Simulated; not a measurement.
**HgTe (I-4m2): scan of the energy under strain, by script**

What does a strain cost in HgTe (I-4m2)? Aim: a scan of the energy under strain, for HgTe (I-4m2), run from a script.

Computed with an electronic-structure code through its Python package. Level of theory: DFT r2SCAN, plane waves, PAW.

### Step 1. Starting point

The structure is tetragonal, space group I-4m2 (No. 119). The conventional cell has a = 6.091 Å, b = 6.091 Å, c = 3.119 Å, α = 90.00°, β = 90.00°, γ = 90.00°. Hg (site symmetry -4m2) has 2 Hg at 3.12 Å and 4 Te at 3.14 Å as nearest neighbours. Te (site symmetry -4m2) has 2 Te at 3.12 Å and 4 Hg at 3.14 Å as nearest neighbours.

The script holds or builds the structure itself.

### Step 2. The script

strain_hgte.py

```python
"""A shear strain scan of HgTe."""

import warnings

import dft as az
import matplotlib.pyplot as plt
import numpy as np

config = {
    "xc": "r2scan",
    "filling": "fermi_dirac",
    "width_ev": 0.02,
    "cutoff": 520,
    "kmesh": (8, 8, 8),
}

vectors0 = np.array([
    [-3.045603, 3.045603, 1.55941],
    [3.045603, -3.045603, 1.55941],
    [3.045603, 3.045603, -1.55941],
])
sites = [
    ("Hg", (0.25, 0.75, 0.5)),
    ("Te", (0.0, 0.0, 0.0)),
]


def on_lattice(cell):
    crystal = az.Crystal(lattice=az.Lattice.of(cell))
    for symbol, position in sites:
        crystal = crystal.atom(symbol, position)
    return crystal

warnings.simplefilter("ignore", az.DeckWarning)

# clamped ions: the fractional positions stay as typed
values = np.linspace(-0.05, 0.05, 7)
energies = []
for d in values:
    strain = np.array([[0, d / 2, 0], [d / 2, 0, 0], [0, 0, 0]])
    cell = vectors0 @ (np.eye(3) + strain)
    job = (
        on_lattice(cell).calculation()
        .functional(config["xc"])
        .occupations(config["filling"], width=config["width_ev"])
        .basis(config["cutoff"])
        .kpoints(*config["kmesh"])
    )
    rep = job.run(threads=1).report
    energies.append(rep["free_energy_ev"] / len(sites))
    print(f"d = {d:+.4f}  F = {energies[-1]:.5f} eV/atom")
energies = np.array(energies)

for value, e in zip(values, energies):
    print(f"strain {value:7.3f}   E - Emin = {1000 * (e - energies.min()):9.3f} meV/atom")
plt.figure(figsize=(4.5, 3))
plt.plot(values, 1000 * (energies - energies.min()), "o-")
plt.xlabel("strain")
plt.ylabel("meV/atom")
plt.tight_layout()
plt.savefig("strain.png", dpi=100)
curvature = 2 * np.polyfit(values, energies, 3)[1]
volume = abs(np.linalg.det(vectors0)) / len(sites)
print(f"d2E/dd2 over the volume: {curvature / volume * 160.21766:.1f} GPa")
```

### Step 3. The run

Run with:

```sh
> python strain_hgte.py
```

The program printed:

```text
d = -0.0500  F = -10411.33197 eV/atom
d = -0.0333  F = -10411.33408 eV/atom
d = -0.0167  F = -10411.33533 eV/atom
d = +0.0000  F = -10411.33573 eV/atom
d = +0.0167  F = -10411.33533 eV/atom
d = +0.0333  F = -10411.33408 eV/atom
d = +0.0500  F = -10411.33197 eV/atom
strain  -0.050   E - Emin =     3.759 meV/atom
strain  -0.033   E - Emin =     1.659 meV/atom
strain  -0.017   E - Emin =     0.407 meV/atom
strain   0.000   E - Emin =     0.000 meV/atom
strain   0.017   E - Emin =     0.407 meV/atom
strain   0.033   E - Emin =     1.659 meV/atom
strain   0.050   E - Emin =     3.759 meV/atom
d2E/dd2 over the volume: 16.7 GPa
```

Wall time 4 min (1 thread of Arm Neoverse N1, shared host); peak memory 0.69 GiB.

### Step 4. Run by run

One row for each of the 7 runs:

```csv
run,strain,energy from run 4 (meV/atom),SCF cycles,CPU time (s)
1,-0.050,3.76,6,35
2,-0.033,1.66,7,37
3,-0.017,0.41,6,34
4,0.000,0.00,7,25
5,0.017,0.41,6,34
6,0.033,1.66,7,37
7,0.050,3.76,6,35
```

Energies are free energies F = E - TS of the smeared occupations. 

### Step 5. Results

| quantity | value |
| --- | --- |
| curvature under the strain | 16.7 GPa |
| runs compared | 7 |
| range of energy | 3.76 meV/atom |
| lowest point, strain | 0.000 |

**Reading.** Against the unstrained cell the energy per atom changes by +3.76 meV at one end of the scan and +3.76 meV at the other, and its second derivative over the volume is 16.7 GPa. What to keep in mind:
- The curvature belongs to this strain pattern and to the cell's stress; it equals a single elastic constant only for simple patterns.
- In a metal a curvature from energy changes of a few meV or less hangs on mesh and smearing, in size and even in sign.
- Spin-orbit coupling, which matters for elements this heavy, is left out.
- The structure comes from a database of computed cells and needn't be a stable or known phase.
- The ions keep their fractional positions (clamped ions).
